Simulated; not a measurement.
# NiO2: one candidate structure, part 2 of 2

Aim: relax NiO2 from this start, structure listed in a database for this formula (P-3m1, No. 164), and see where it ends.

DFT r2SCAN, scalar-relativistic, plane waves, PAW. The steps go on from the part before.

## Step 4: The relaxation

Contents of input.yaml:

```yaml
crystal:
  lattice:
    - [2.7753669704, 0.0, 0.0]
    - [-1.3876834852, 2.4035383012, 0.0]
    - [0.0, 0.0, 4.6133505369]
  atoms:
    - { symbol: Ni, position: [0.0, 0.0, 0.5] }
    - { symbol: O, position: [0.6666666667, 0.3333333333, 0.7035649627] }
    - { symbol: O, position: [0.3333333333, 0.6666666667, 0.2964350373] }
basis:
  ecutwfc: 500
kpoints:
  mp_grid: { grid: [12, 12, 6] }
hamiltonian:
  xc: r2scan
scf:
  occupations: { method: gaussian, width: 0.02 }
output:
  forces: true
  stress: true
  eigenvalues: true
relax:
  adjacent_minimum: "off"
  f_tol: 0.01
  max_steps: 80
  cell: { stress_tol: 0.05 }
```

On the command line:

```console
dft run input.yaml --threads 1 --pin off --max-ram 2560MiB --backend cpu --events-out ev --progress --plain --runs-dir out
```

Standard output (excerpt; [...] marks lines left out):

```text
Warning: RAYON_NUM_THREADS=1 ignored (pool sized by the plan → 1); use --threads N
[...]
Pseudopotentials: kind: paw
Pseudopotential: Ni, paw, valence charge 18, recommended cutoff 500 eV (meta_gga), Ni.paw
Pseudopotential: O, paw, valence charge 6, recommended cutoff 500 eV (meta_gga), O.paw
Functional definition: r2SCAN
[...]
Crystal: 3 atoms, lattice volume = 30.774 Å³
Basis set: ecut = 500 eV, 761 PW (Γ), exchange–correlation on 96×96×144 points (64 copies of the dense FFT grid, shifted against one another)
Bands: 19, of which v1, the nominal top of the filled ones, is band 15 counted from 1 (14 counted from 0)
Symmetry: 12 space group operations
Space group: P-3m1 (ITA 164), of the structure as read, at distance tolerance 3.1e-5 Å
k-points: 100 of 864
[...]
  P = ⅓ Tr σ = 0.0031 GPa (0.031 kbar)
--- Band table (eV; the first three rows and the last of 100) ---
  k-point 0: bands = ["-100.9211", "-59.8707", "-59.8707", "-59.6215", "-13.6590", "-11.1438", "0.9786", "1.4152", "1.4152", "4.5965", "4.5965", "6.0603", "6.0603", "6.3684", "6.4426", "9.6980", "9.6980", "15.7190", "19.2448"]
[...]
--- Relaxed structure (3 steps of the walk, 3 accepted, 1 SCFs on fresh bases) ---
  F+E_penalty+E_count = -6979.90897421 eV   max|allowed force component| = 7.973e-4 eV/Å   (the final SCF, on the basis selected at the relaxed cell)
  cell:  # Å, volume = 30.7696 Å³
    - [2.7761919402021644, -1.137121845279878e-34, -2.6153802441437187e-33]
    - [-1.3880959701010822, 2.404252745996684, 1.036763305000949e-32]
    - [-5.0089756014832095e-33, 1.7767687039223462e-32, 4.6099015801324565]
  atoms:
    - { symbol: Ni, position: [9.565829887399496e-36, 1.7806432785914696e-35, 0.5] }
    - { symbol: O, position: [0.6666666666666666, 0.3333333333333333, 0.7037775600929512] }
    - { symbol: O, position: [0.3333333333333333, 0.6666666666666666, 0.29622243990704883] }
```

Wall time 55 s (1 thread of Arm Neoverse N1, shared host); peak memory 0.45 GiB.

Step by step:

```csv
step,E - E(step 1) (eV/cell),largest force component (eV/Å),pressure (GPa),volume (Å³)
1,0.0000,0.0143,0.18,30.77
2,0.0000,0.0078,0.10,30.77
3,0.0000,0.0007,0.00,30.77
4,0.0000,0.0008,0.00,30.77
```

Step 1 is the start. Step 4 repeats the geometry before it on a plane-wave basis chosen anew for that cell, so its energy need not be comparable with the rows above.

|  | before | after | change |
| --- | --- | --- | --- |
| a (Å) | 2.775 | 2.776 | 0.0 % |
| b (Å) | 2.775 | 2.776 | 0.0 % |
| c (Å) | 4.613 | 4.610 | -0.1 % |
| volume (Å³/atom) | 10.26 | 10.26 | 0.0 % |
| shortest distance (Å) | 1.857 | 1.858 | 0.0 % |
| space group (0.01 Å) | P-3m1 | P-3m1 | same |

Forces and stress were held to the start's 12 operations: a distortion of lower symmetry was not tested.

## Step 5: Results

This closing draws on all 2 parts. Changes of volume or cell count from the first structure of part 1.

Formation energies count from the elements, computed with the same settings in runs not shown here.

```
                          quantity                                                                       value
                              cell  a = 2.776 Å, b = 2.776 Å, c = 4.610 Å, α = 90.00°, β = 90.00°, γ = 120.00°
                       space group                                                             P-3m1 (No. 164)
                            volume                                                               10.26 Å³/atom
                   gap on the mesh                                                                     1.47 eV
formation energy from the elements                                                              -0.884 eV/atom
```

What this shows: The space group stayed P-3m1, and from the first guess the volume went from 10.44 to 10.26 Å³/atom. With -0.88 eV/atom it lies under the elements, which doesn't yet make it stable against other compounds of them.

The gaps are Kohn-Sham values of a semilocal functional, not quasiparticle or optical gaps. Such gaps usually fall short of the measured ones.
